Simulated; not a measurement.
# Hf3Al2N5: what a guessed cell relaxes into, part 2 of 4

Aim: relax a trial structure of Hf3Al2N5 and see where it ends.

DFT PBE, scalar-relativistic, plane waves, PAW. The steps go on from the part before.

### Step 3. A loose first relaxation

Changes to input.yaml since step 2:

```diff
@@ -29 +29,6 @@
   eigenvalues: true
+relax:
+  adjacent_minimum: "off"
+  f_tol: 0.04
+  max_steps: 70
+  cell: { stress_tol: 0.4 }
```

Command:

```sh
$ dft run input.yaml --threads 4 --pin off --max-ram 8192MiB --backend cpu --events-out ev --progress --plain --runs-dir out
```

What it wrote:

```text
Warning: RAYON_NUM_THREADS=4 ignored (pool sized by the plan → 4); use --threads N
basis.fft_grid_basis auto: the FFT boxes are laid along the combinations [[1, 0, 1], [0, 1, 1], [0, 0, 1]] of the cell's own vectors, 3.421, 3.421 and 12.335 Å long. The dense box has 24×24×90 points. Along the cell's own vectors, as sized, it would have 90×90×90, 14.06 times as many. Of the 16 symmetry operations that the crystal satisfies within crystal.symmetry.tolerance (time reversal apart; of a slab, those that keep its plane) the dense box along the cell's own vectors carries 16, and the one as laid loses 12 of those. basis.fft_grid_basis: typed keeps the cell's own vectors: state it where this run's energies or levels are differenced outside the engine with another run's, or held beside a run that keeps those vectors.
Engine: dft, x86_64-unknown-linux-gnu
[... 5 set-up lines as earlier in the session ...]
  parameter kappa = 0.804
  parameter beta = 0.06672455060314922
  exchange = pbe_x(kappa = kappa, mu = beta*pi^2/3)
  correlation = pbe_c(beta = beta)
Crystal: 10 atoms, lattice volume = 141.580 Å³
Basis set: ecut = 420 eV, 2777 PW (Γ), FFT grids on a1+a3, a2+a3, a3, exchange–correlation on 48×48×180 points (8 copies of the dense FFT grid, shifted against one another)
Bands: 66, of which v1, the nominal top of the filled ones, is band 55 counted from 1 (54 counted from 0)
Symmetry: 16 space group operations
Space group: I4/mmm (ITA 139), of the structure as read, at distance tolerance 5.2e-5 Å
k-points: 59 of 512
Non-local potential: Hf, projectors of the file, l = 0: 3, l = 1: 2, l = 2: 2, l = 3: 3
Non-local potential: Al, projectors of the file, l = 0: 2, l = 1: 2, l = 2: 1
Non-local potential: N, projectors of the file, l = 0: 2, l = 1: 2, l = 2: 1
PAW form: soft (Blöchl's): semilocal exchange-correlation on the pseudo side does not see the compensation charge
PAW one-centre angular grid: Hf, 590 points (default); XC on 64 Gauss nodes
PAW one-centre angular grid: Al, 110 points (default); XC on 64 Gauss nodes
PAW one-centre angular grid: N, 110 points (default); XC on 64 Gauss nodes
Initial density: superposition of atomic densities (neutral atoms: chi_scale 0, normalization atom), corrected by the library's trained network
Initial wavefunctions: pseudopotential atomic-orbital guess
Functional: x = pbe(κ = 0.804, μ = 0.2195149727645171), c = pbe(β = 0.06672455060314922)
SCF iter   1: F=—  HF=-50166.902199 eV  |F-HF|=—  |Δ(HF+E_count)|=         —  Δρ=3.23e-3  dr2=3.24e-2  ethr=1.77e-3  ⟨swp⟩=4.9  Hψ=12444  notcnv=0  defer=1
preconditioner: auto → Kerker (q_TF=auto, 2.612 Å⁻¹)  [metal: Δε(μ)=0.037 eV  Ē_g=12.120 eV  σ=0.100 eV  W_gap=0.21  n_scr=46 (ndim 8)  ℏωp=28.8 eV  f_vac=0.000  D(μ)=3.80/eV (n_scr^D=24)]
SCF iter   2: F=—  HF=-50166.899516 eV  |F-HF|=—  |Δ(HF+E_count)|=   2.68e-3  Δρ=1.67e-3  dr2=7.01e-3  ethr=2.97e-5  ⟨swp⟩=2.0  Hψ=4914  notcnv=0  defer=1
SCF iter   3: F=—  HF=-50166.898634 eV  |F-HF|=—  |Δ(HF+E_count)|=   8.82e-4  Δρ=7.57e-4  dr2=2.29e-3  ethr=6.43e-6  ⟨swp⟩=1.1  Hψ=3661  notcnv=0  defer=1
SCF iter   4: F=—  HF=-50166.898229 eV  |F-HF|=—  |Δ(HF+E_count)|=   4.06e-4  Δρ=2.45e-4  dr2=2.10e-4  ethr=2.10e-6  ⟨swp⟩=2.0  Hψ=4434  notcnv=0  defer=1
SCF iter   5: F=—  HF=-50166.898214 eV  |F-HF|=—  |Δ(HF+E_count)|=   1.47e-5  Δρ=1.45e-4  dr2=3.46e-5  ethr=1.93e-7  ⟨swp⟩=2.0  Hψ=5486  notcnv=0  defer=1
SCF iter   6: F=—  HF=-50166.898213 eV  |F-HF|=—  |Δ(HF+E_count)|=   9.88e-7  Δρ=4.90e-5  dr2=4.75e-6  ethr=3.18e-8  ⟨swp⟩=2.0  Hψ=6853  notcnv=0  defer=1
SCF iter   7: F=—  HF=-50166.898213 eV  |F-HF|=—  |Δ(HF+E_count)|=   3.69e-7  Δρ=2.20e-5  dr2=1.05e-6  ethr=4.36e-9  ⟨swp⟩=2.0  Hψ=6904  notcnv=0  defer=1
SCF iter   8: F=—  HF=-50166.898212 eV  |F-HF|=—  |Δ(HF+E_count)|=   2.45e-7  Δρ=8.91e-6  dr2=1.89e-7  ethr=9.59e-10  ⟨swp⟩=2.0  Hψ=6096  notcnv=0  defer=1
SCF iter   9: F=-50166.898212 eV  HF=-50166.898212 eV  |F-HF|=2.58e-8  |Δ(HF+E_count)|=   1.75e-8  Δρ=3.06e-6  dr2=1.93e-8  ethr=9.17e-11  ⟨swp⟩=8.9  Hψ=15280  notcnv=0
SCF 1 converged in 9 iterations: F = -50166.898212 eV  dr2 = 1.93e-8
relax step   1: F+E_penalty+E_count = -50166.89821240 eV  Δ(F+E_penalty+E_count) = +0.000e0 eV  max|allowed force component| = 3.420e-1 eV/Å  Δτ_max = 0.0000 Å  P = -33.477 GPa  Ω = 141.580 Å³  (9 SCF iters, dr2 threshold 1.00e-7 eV, accepted)
Crystal: 10 atoms, lattice volume = 122.514 Å³
Basis set: ecut = 420 eV, 2427 PW (Γ), FFT grids on a1+a3, a2+a3, a3, exchange–correlation on 48×48×180 points (8 copies of the dense FFT grid, shifted against one another)
Initial density: handed on by an earlier stage of this run
Initial wavefunctions: those handed on with the density
SCF iter   1: F=—  HF=-50170.786333 eV  |F-HF|=—  |Δ(HF+E_count)|=         —  Δρ=2.06e-2  dr2=5.19e0  ethr=3.10e-3  ⟨swp⟩=9.0  Hψ=13725  notcnv=0  defer=8
preconditioner: auto → Kerker (q_TF=auto, 2.676 Å⁻¹)  [metal: Δε(μ)=0.024 eV  Ē_g=16.537 eV  σ=0.100 eV  W_gap=0.13  n_scr=32 (ndim 8)  ℏωp=34.0 eV  f_vac=0.000  D(μ)=3.83/eV (n_scr^D=32)]
SCF iter   2: F=—  HF=-50170.505169 eV  |F-HF|=—  |Δ(HF+E_count)|=   2.81e-1  Δρ=1.17e-2  dr2=2.35e0  ethr=3.10e-3  ⟨swp⟩=1.3  Hψ=4506  notcnv=0  defer=18
SCF iter   3: F=—  HF=-50170.306827 eV  |F-HF|=—  |Δ(HF+E_count)|=   1.98e-1  Δρ=6.15e-3  dr2=9.79e-2  ethr=2.15e-3  ⟨swp⟩=2.1  Hψ=4211  notcnv=0  defer=117
SCF iter   4: F=—  HF=-50170.276425 eV  |F-HF|=—  |Δ(HF+E_count)|=   3.04e-2  Δρ=3.21e-3  dr2=2.95e-2  ethr=8.98e-5  ⟨swp⟩=2.2  Hψ=7861  notcnv=0  defer=230
SCF iter   5: F=—  HF=-50170.271838 eV  |F-HF|=—  |Δ(HF+E_count)|=   4.59e-3  Δρ=1.45e-3  dr2=8.35e-3  ethr=2.70e-5  ⟨swp⟩=2.0  Hψ=5379  notcnv=0  defer=230
SCF iter   6: F=—  HF=-50170.270229 eV  |F-HF|=—  |Δ(HF+E_count)|=   1.61e-3  Δρ=5.91e-4  dr2=3.10e-3  ethr=7.66e-6  ⟨swp⟩=2.0  Hψ=4993  notcnv=0  defer=230
SCF iter   7: F=—  HF=-50170.270012 eV  |F-HF|=—  |Δ(HF+E_count)|=   2.16e-4  Δρ=3.61e-4  dr2=1.43e-4  ethr=2.84e-6  ⟨swp⟩=2.1  Hψ=4347  notcnv=0  defer=230
SCF iter   8: F=—  HF=-50170.269875 eV  |F-HF|=—  |Δ(HF+E_count)|=   1.38e-4  Δρ=1.81e-4  dr2=9.96e-5  ethr=1.31e-7  ⟨swp⟩=2.0  Hψ=7107  notcnv=0  defer=232
SCF iter   9: F=—  HF=-50170.269857 eV  |F-HF|=—  |Δ(HF+E_count)|=   1.78e-5  Δρ=4.83e-5  dr2=6.45e-6  ethr=9.14e-8  ⟨swp⟩=2.0  Hψ=5770  notcnv=0  defer=232
SCF iter  10: F=—  HF=-50170.269856 eV  |F-HF|=—  |Δ(HF+E_count)|=   9.20e-7  Δρ=5.35e-5  dr2=3.12e-6  ethr=5.92e-9  ⟨swp⟩=2.0  Hψ=6887  notcnv=0  defer=232
SCF iter  11: F=-50170.269855 eV  HF=-50170.269855 eV  |F-HF|=3.06e-7  |Δ(HF+E_count)|=   6.75e-7  Δρ=1.22e-5  dr2=2.85e-7  ethr=9.17e-10  ⟨swp⟩=10.3  Hψ=17605  notcnv=0
SCF 2 converged in 11 iterations: F = -50170.269855 eV  dr2 = 2.85e-7
relax step   2: F+E_penalty+E_count = -50170.26985509 eV  Δ(F+E_penalty+E_count) = -3.372e0 eV  max|allowed force component| = 1.093e0 eV/Å  Δτ_max = 0.0144 Å  P = -19.966 GPa  Ω = 122.514 Å³  energy of the carried Pulay correction = +4.098e-2 eV  (11 SCF iters, dr2 threshold 1.00e-6 eV, accepted)
Crystal: 10 atoms, lattice volume = 104.943 Å³
Basis set: ecut = 420 eV, 2073 PW (Γ), FFT grids on a1+a3, a2+a3, a3, exchange–correlation on 48×48×180 points (8 copies of the dense FFT grid, shifted against one another)
SCF iter   1: F=—  HF=-50172.829565 eV  |F-HF|=—  |Δ(HF+E_count)|=         —  Δρ=3.09e-2  dr2=1.04e1  ethr=3.10e-3  ⟨swp⟩=9.2  Hψ=14353  notcnv=0  defer=14
preconditioner: auto → Kerker (q_TF=auto, 2.746 Å⁻¹)  [metal: Δε(μ)=0.033 eV  Ē_g=17.141 eV  σ=0.100 eV  W_gap=0.18  n_scr=32 (ndim 8)  ℏωp=36.8 eV  f_vac=0.000  D(μ)=2.27/eV (n_scr^D=6)]
SCF iter   2: F=—  HF=-50172.323325 eV  |F-HF|=—  |Δ(HF+E_count)|=   5.06e-1  Δρ=1.83e-2  dr2=6.05e0  ethr=3.10e-3  ⟨swp⟩=2.1  Hψ=4838  notcnv=0  defer=251
SCF iter   3: F=—  HF=-50171.762622 eV  |F-HF|=—  |Δ(HF+E_count)|=   5.61e-1  Δρ=1.03e-2  dr2=9.47e-1  ethr=3.10e-3  ⟨swp⟩=3.1  Hψ=6064  notcnv=0  defer=249
SCF iter   4: F=—  HF=-50171.676581 eV  |F-HF|=—  |Δ(HF+E_count)|=   8.60e-2  Δρ=7.67e-3  dr2=1.53e-1  ethr=8.69e-4  ⟨swp⟩=2.6  Hψ=7130  notcnv=0  defer=271
SCF iter   5: F=—  HF=-50171.642517 eV  |F-HF|=—  |Δ(HF+E_count)|=   3.41e-2  Δρ=3.70e-3  dr2=2.39e-2  ethr=1.41e-4  ⟨swp⟩=2.0  Hψ=5907  notcnv=0  defer=272
SCF iter   6: F=—  HF=-50171.637733 eV  |F-HF|=—  |Δ(HF+E_count)|=   4.78e-3  Δρ=1.53e-3  dr2=2.54e-2  ethr=2.19e-5  ⟨swp⟩=2.0  Hψ=5896  notcnv=0  defer=273
SCF iter   7: F=—  HF=-50171.635463 eV  |F-HF|=—  |Δ(HF+E_count)|=   2.27e-3  Δρ=5.55e-4  dr2=6.01e-4  ethr=2.19e-5  ⟨swp⟩=1.7  Hψ=4089  notcnv=0  defer=268
SCF iter   8: F=—  HF=-50171.635374 eV  |F-HF|=—  |Δ(HF+E_count)|=   8.94e-5  Δρ=2.88e-4  dr2=1.41e-4  ethr=5.51e-7  ⟨swp⟩=2.0  Hψ=6975  notcnv=0  defer=283
SCF iter   9: F=—  HF=-50171.635339 eV  |F-HF|=—  |Δ(HF+E_count)|=   3.43e-5  Δρ=8.53e-5  dr2=3.78e-5  ethr=1.30e-7  ⟨swp⟩=2.0  Hψ=6084  notcnv=0  defer=283
SCF iter  10: F=—  HF=-50171.635339 eV  |F-HF|=—  |Δ(HF+E_count)|=   4.85e-8  Δρ=5.23e-5  dr2=8.37e-6  ethr=3.46e-8  ⟨swp⟩=2.0  Hψ=6809  notcnv=0  defer=283
SCF iter  11: F=—  HF=-50171.635336 eV  |F-HF|=—  |Δ(HF+E_count)|=   3.42e-6  Δρ=2.28e-5  dr2=1.33e-6  ethr=7.68e-9  ⟨swp⟩=2.0  Hψ=6351  notcnv=0  defer=283
SCF iter  12: F=-50171.635335 eV  HF=-50171.635336 eV  |F-HF|=3.95e-7  |Δ(HF+E_count)|=   3.56e-7  Δρ=1.27e-5  dr2=4.45e-7  ethr=9.17e-10  ⟨swp⟩=12.5  Hψ=18574  notcnv=0
the search or the solves at the SCF's close seem to have found levels that the self-consistency loop had missed (the run counts 1). By its estimate they hold under 1e-12 electrons; where the run keeps them, the occupations were computed again with them
SCF 3 converged in 12 iterations: F = -50171.635335 eV  dr2 = 4.45e-7
relax step   3: F+E_penalty+E_count = -50171.63533527 eV  Δ(F+E_penalty+E_count) = -1.365e0 eV  max|allowed force component| = 1.366e0 eV/Å  Δτ_max = 0.1590 Å  P = +8.030 GPa  Ω = 104.943 Å³  energy of the carried Pulay correction = +8.439e-2 eV  (12 SCF iters, dr2 threshold 1.00e-6 eV, accepted)
[... 16 lines left out ...]
relax step   4: F+E_penalty+E_count = -50171.84793303 eV  Δ(F+E_penalty+E_count) = -2.126e-1 eV  max|allowed force component| = 6.101e-1 eV/Å  Δτ_max = 0.1198 Å  P = +3.678 GPa  Ω = 106.546 Å³  energy of the carried Pulay correction = +8.018e-2 eV  (11 SCF iters, dr2 threshold 1.00e-6 eV, accepted)
[... 16 lines left out ...]
relax step   5: F+E_penalty+E_count = -50171.86173248 eV  Δ(F+E_penalty+E_count) = -1.380e-2 eV  max|allowed force component| = 4.175e-1 eV/Å  Δτ_max = 0.0481 Å  P = -3.127 GPa  Ω = 109.753 Å³  energy of the carried Pulay correction = +7.190e-2 eV  (11 SCF iters, dr2 threshold 1.00e-6 eV, accepted)
[... 15 lines left out ...]
relax step   6: F+E_penalty+E_count = -50171.88957167 eV  Δ(F+E_penalty+E_count) = -2.784e-2 eV  max|allowed force component| = 1.830e-1 eV/Å  Δτ_max = 0.0244 Å  P = +0.328 GPa  Ω = 108.137 Å³  energy of the carried Pulay correction = +7.605e-2 eV  (10 SCF iters, dr2 threshold 1.00e-6 eV, accepted)
[... 12 lines left out ...]
relax step   7: F+E_penalty+E_count = -50171.89287394 eV  Δ(F+E_penalty+E_count) = -3.302e-3 eV  max|allowed force component| = 5.201e-2 eV/Å  Δτ_max = 0.0111 Å  P = -0.019 GPa  Ω = 108.201 Å³  energy of the carried Pulay correction = +7.588e-2 eV  (7 SCF iters, dr2 threshold 1.00e-6 eV, accepted)
[... 11 lines left out ...]
relax step   8: F+E_penalty+E_count = -50171.89311483 eV  Δ(F+E_penalty+E_count) = -2.409e-4 eV  max|allowed force component| = 1.321e-2 eV/Å  Δτ_max = 0.0022 Å  P = -0.017 GPa  Ω = 108.221 Å³  energy of the carried Pulay correction = +7.583e-2 eV  (7 SCF iters, dr2 threshold 1.69e-7 eV, accepted)
Basis set: ecut = 420 eV, 2113 PW (Γ), FFT grids on a1+a3, a2+a3, a3, exchange–correlation on 48×48×160 points (8 copies of the dense FFT grid, shifted against one another)
Initial wavefunctions: pseudopotential atomic-orbital guess (no wavefunctions were taken with the density)
iter 1 solved again at ethr=5.68e-8 eV; its pass at ethr=3.10e-3 eV (dr2=6.19e-5 eV) is discarded
SCF iter   1: F=—  HF=-50171.865237 eV  |F-HF|=—  |Δ(HF+E_count)|=         —  Δρ=6.30e-4  dr2=5.37e-5  ethr=5.68e-8  ⟨swp⟩=3.2  Hψ=23540  notcnv=0
preconditioner: auto → Kerker (q_TF=auto, 2.732 Å⁻¹)  [metal: Δε(μ)=0.030 eV  Ē_g=16.890 eV  σ=0.100 eV  W_gap=0.16  n_scr=32 (ndim 8)  ℏωp=36.2 eV  f_vac=0.000  D(μ)=1.24/eV (n_scr^D=4)]
SCF iter   2: F=—  HF=-50171.865325 eV  |F-HF|=—  |Δ(HF+E_count)|=   8.75e-5  Δρ=3.57e-4  dr2=3.29e-5  ethr=4.92e-8  ⟨swp⟩=2.2  Hψ=7178  notcnv=0
SCF iter   3: F=—  HF=-50171.865332 eV  |F-HF|=—  |Δ(HF+E_count)|=   7.10e-6  Δρ=1.91e-4  dr2=7.31e-6  ethr=3.02e-8  ⟨swp⟩=2.0  Hψ=6107  notcnv=0
SCF iter   4: F=—  HF=-50171.865345 eV  |F-HF|=—  |Δ(HF+E_count)|=   1.33e-5  Δρ=1.42e-5  dr2=1.46e-7  ethr=6.71e-9  ⟨swp⟩=2.0  Hψ=6416  notcnv=0
SCF iter   5: F=—  HF=-50171.865345 eV  |F-HF|=—  |Δ(HF+E_count)|=   9.41e-8  Δρ=4.93e-6  dr2=3.37e-8  ethr=1.34e-10  ⟨swp⟩=2.0  Hψ=7126  notcnv=0
SCF iter   6: F=—  HF=-50171.865345 eV  |F-HF|=—  |Δ(HF+E_count)|=   5.33e-8  Δρ=2.33e-6  dr2=1.38e-8  ethr=3.09e-11  ⟨swp⟩=2.0  Hψ=7101  notcnv=0
SCF iter   7: F=-50171.865345 eV  HF=-50171.865345 eV  |F-HF|=7.69e-9  |Δ(HF+E_count)|=  6.69e-10  Δρ=8.85e-7  dr2=5.33e-9  ethr=5.87e-12  ⟨swp⟩=6.2  Hψ=14651  notcnv=0
SCF 9 converged in 7 iterations: F = -50171.865345 eV  dr2 = 5.33e-9
relax step   9: F+E_penalty+E_count = -50171.86534506 eV  Δ(F+E_penalty+E_count) = +2.777e-2 eV  max|allowed force component| = 1.473e-2 eV/Å  Δτ_max = 0.0000 Å  P = -0.386 GPa  Ω = 108.221 Å³  stress off target by 3.88e-1 GPa  SCF on the basis re-selected at this cell (its energy is not comparable with the rows above)  (7 SCF iters)
basis re-selected at this cell: Δ(F+E_penalty+E_count) = +2.777e-2 eV, ΔP = -0.369 GPa vs the last step (what re-selecting the basis moved, of the pressure what is left beyond the Pulay correction that the steps carried, after the strain that the cell walked since its last selection, with what the two solves' SCF thresholds leave and, on support functions, any second-order correction that the steps lacked; it is no measure of the basis error at this ecutwfc). The dense FFT grid was sized anew with the basis: this SCF ran on 24×24×80 points, the steps before it on 24×24×90, so part of this shift can come from that change (see relax.cell in the input reference). This SCF's stress stands 3.88e-1 GPa from its target on what of the cell is left free (relax.cell.stress_tol is 4.00e-1 GPa) and its largest allowed force component is 1.47e-2 eV/Å (relax.f_tol is 4.00e-2 eV/Å): within both
SCF converged after 7 iterations
Free energy (F): -50171.865345 eV
Harris-Foulkes:  -50171.865345 eV  (|F-HF|=7.69e-9)
Internal energy: -50171.859148 eV  (E = F + TS)
E sigma→0 (E₀):  -50171.862247 eV
Entropy (-TS):   -0.006197 eV (-0.620 meV/atom)
Fermi energy:    19.467090 eV
--- Per-component energies (eV) ---
  E_band       = 320.696432
  E_kinetic    = 1986.673616
  E_local      = -20277.425419  (includes V_loc(G=0)·N_el)
  E_nonlocal   = -3487.144998
  E_hartree    = 9591.784920
  E_xc         = -1288.472107
  E_vxc        = -1250.541168  (∫ρ·V_xc dr)
  E_paw        = -22353.742743  (= ΣΔE_a)
  E_vpaw       = 4165.561008  (= ΣTr[D̂ρ^β])
  E_aug_tail   = 0.000476  (compensation charges beyond the density's cutoff)
  E_ewald      = -14343.532894
  E_smearing   = -0.006197  (= −TS)
  E_closure    = 0.000000  (closes the sum)
  Σ components = -50171.865345   (vs F -50171.865345, Δ=0.00e0)
--- Forces (eV/Å), atoms counted from 1 ---
  atom   1  Hf    -0.00000000     0.00000000    -0.00000000
  atom   2  Hf     0.00000000     0.00000000    -0.01121520
  atom   3  Hf     0.00000000    -0.00000000     0.01121520
  atom   4  Al    -0.00000000     0.00000000     0.00499181
  atom   5  Al    -0.00000000     0.00000000    -0.00499181
  atom   6  N     -0.00000000     0.00000000     0.00000000
  atom   7  N      0.00000000    -0.00000000     0.01472687
  atom   8  N      0.00000000    -0.00000000    -0.00526676
  atom   9  N      0.00000000     0.00000000     0.00526676
  atom  10  N     -0.00000000    -0.00000000    -0.01472687
  max |Σ_I F_I| component: 4.04e-18 eV/Å
--- Stress (GPa, compression-positive) ---
       -0.388436      -0.000000      -0.000000
       -0.000000      -0.388436       0.000000
        0.000000       0.000000      -0.381483
  P = ⅓ Tr σ = -0.3861 GPa (-3.861 kbar)
--- Band table (eV; the first three rows and the last of 59) ---
  k-point 0: bands = ["-43.5320", "-42.9523", "-42.8848", "-12.4844", "-12.0897", "-12.0897", "-12.0562", "-11.5916", "-11.5916", "-11.5630", "-11.3655", "-11.3655", "1.3875", "2.2601", "2.3035", "3.4779", "3.5322", "6.5737", "6.5790", "6.5790", "6.5957", "6.6252", "6.6469", "6.6469", "7.1277", "7.1300", "7.1300", "7.1493", "7.1694", "7.1694", "7.1837", "7.1847", "7.1948", "7.1948", "7.2054", "7.2305", "7.2305", "7.2352", "11.9120", "12.2881", "13.0911", "13.6528", "14.7706", "14.7706", "14.8324", "14.8324", "16.0401", "16.0401", "16.2625", "16.5130", "16.5130", "16.5856", "16.7070", "16.7534", "16.7534", "18.2162", "19.4595", "20.3963", "20.3963", "21.4481", "22.1016", "22.2920", "22.2920", "22.3365", "22.3729", "23.0404"]
  k-point 1: bands = ["-43.5240", "-42.9394", "-42.8817", "-12.4641", "-12.1895", "-12.1630", "-12.0323", "-11.7657", "-11.6750", "-11.4783", "-11.4548", "-11.4286", "1.7907", "2.5811", "2.7216", "3.6912", "3.7287", "6.5845", "6.5856", "6.6017", "6.6091", "6.6215", "6.6382", "6.6442", "7.1274", "7.1405", "7.1484", "7.1552", "7.1778", "7.1797", "7.1812", "7.1903", "7.1933", "7.2068", "7.2082", "7.2236", "7.2249", "7.2300", "11.7971", "12.1004", "12.4091", "13.2034", "13.9296", "13.9815", "14.1655", "14.6509", "14.8285", "15.1170", "15.1366", "15.3959", "15.6505", "16.2077", "16.4742", "18.0565", "18.5490", "19.7618", "19.9877", "20.5244", "20.9470", "21.7460", "21.7667", "22.2252", "23.0011", "23.2483", "23.3273", "24.0909"]
  k-point 2: bands = ["-43.5048", "-42.9083", "-42.8744", "-12.4170", "-12.3875", "-12.3373", "-12.0232", "-11.8933", "-11.8725", "-11.6548", "-11.5791", "-11.4577", "2.6427", "3.2821", "3.3323", "3.9403", "3.9708", "6.5906", "6.5982", "6.6127", "6.6170", "6.6218", "6.6446", "6.6870", "7.1481", "7.1582", "7.1595", "7.1701", "7.1732", "7.1811", "7.1878", "7.2019", "7.2088", "7.2100", "7.2116", "7.2172", "7.2292", "7.2533", "11.1177", "11.8459", "12.3109", "12.4402", "12.7697", "12.7791", "12.7843", "13.5362", "13.9519", "14.5570", "14.6806", "14.9485", "15.4983", "15.7295", "16.0464", "17.9124", "20.1795", "20.6472", "21.3821", "21.7886", "21.9029", "22.4501", "22.4818", "22.5173", "23.3151", "23.7370", "23.8708", "24.1436"]
  k-point 58: bands = ["-43.5320", "-42.9523", "-42.8848", "-12.4847", "-12.0897", "-12.0897", "-12.0556", "-11.5916", "-11.5916", "-11.5634", "-11.3655", "-11.3655", "1.5183", "1.8410", "2.6110", "3.4904", "3.5077", "6.5747", "6.5790", "6.5790", "6.5957", "6.6252", "6.6469", "6.6469", "7.1276", "7.1300", "7.1300", "7.1492", "7.1694", "7.1694", "7.1837", "7.1873", "7.1948", "7.1948", "7.2054", "7.2305", "7.2305", "7.2351", "11.8491", "12.2161", "12.7007", "14.7149", "14.7149", "14.8932", "14.8932", "14.9725", "15.6262", "16.1251", "16.1251", "16.2507", "16.3935", "16.3935", "16.6042", "16.7541", "16.7541", "18.2035", "19.8033", "20.6030", "20.6030", "20.9435", "21.9741", "21.9741", "22.3515", "22.3575", "22.9833", "23.3901"]
--- Relaxed structure (8 steps of the walk, 8 accepted, 1 SCFs on fresh bases) ---
  F+E_penalty+E_count = -50171.86534506 eV   max|allowed force component| = 1.473e-2 eV/Å   (the final SCF, on the basis selected at the relaxed cell)
  cell:  # Å, volume = 108.2215 Å³
    - [-1.56317823745842, 1.56317823745842, 11.072264385313733]
    - [1.56317823745842, -1.56317823745842, 11.072264385313733]
    - [1.56317823745842, 1.56317823745842, -11.072264385313733]
  atoms:
    - { symbol: Hf, position: [0.49999999999999994, 0.49999999999999994, -1.8846575387880837e-32] }
    - { symbol: Hf, position: [0.7021013747910713, 0.7021013747910713, 2.6447283812256217e-33] }
    - { symbol: Hf, position: [0.2978986252089286, 0.2978986252089286, 5.736265789972851e-33] }
    - { symbol: Al, position: [0.8994477726193556, 0.8994477726193556, -2.7203936293795586e-32] }
    - { symbol: Al, position: [0.10055222738064419, 0.10055222738064419, -2.1936724113858873e-32] }
    - { symbol: N, position: [-1.0487190086331587e-19, -1.0487190086331405e-19, 1.617172440965588e-33] }
    - { symbol: N, position: [0.5980779796897375, 0.5980779796897375, -1.1016493674336105e-32] }
    - { symbol: N, position: [0.18789117534963715, 0.18789117534963715, 2.734871680904336e-32] }
    - { symbol: N, position: [0.8121088246503627, 0.8121088246503627, 2.284693702573047e-32] }
    - { symbol: N, position: [0.40192202031026236, 0.40192202031026236, -9.593241349055379e-33] }
```

Run time: 3.3 min. Hardware: 4 threads of Intel Xeon at 2.50GHz (Skylake/Cascade Lake), shared host; peak memory 0.85 GiB.

Step by step:

```
step  energy from step 1 (eV/cell)  largest force component (eV/Å)  pressure (GPa)  volume (Å³)
   1                        0.0000                          0.3420          -33.48       141.58
   2                       -3.3716                          1.0926          -19.97       122.51
   3                       -4.7371                          1.3664            8.03       104.94
   4                       -4.9497                          0.6101            3.68       106.55
   5                       -4.9635                          0.4175           -3.13       109.75
   6                       -4.9914                          0.1830            0.33       108.14
   7                       -4.9947                          0.0520           -0.02       108.20
   8                       -4.9949                          0.0132           -0.02       108.22
   9                       -4.9671                          0.0147           -0.39       108.22
```

Step 1 is the start. Step 9 repeats the geometry before it on a plane-wave basis chosen anew for that cell, so its energy need not be comparable with the rows above.

Lengths and angles in the start's conventional setting:

|  | before | after | change |
| --- | --- | --- | --- |
| a (Å) | 3.421 | 3.126 | -8.6 % |
| b (Å) | 3.421 | 3.126 | -8.6 % |
| c (Å) | 24.192 | 22.145 | -8.5 % |
| volume (Å³/atom) | 14.16 | 10.82 | -23.6 % |
| shortest distance (Å) | 2.419 | 1.934 | -20.1 % |
| space group (0.01 Å) | I4/mmm | I4/mmm | same |

Forces and stress were held to the start's 16 operations: a distortion of lower symmetry was not tested.

[end of part 2 of 4]
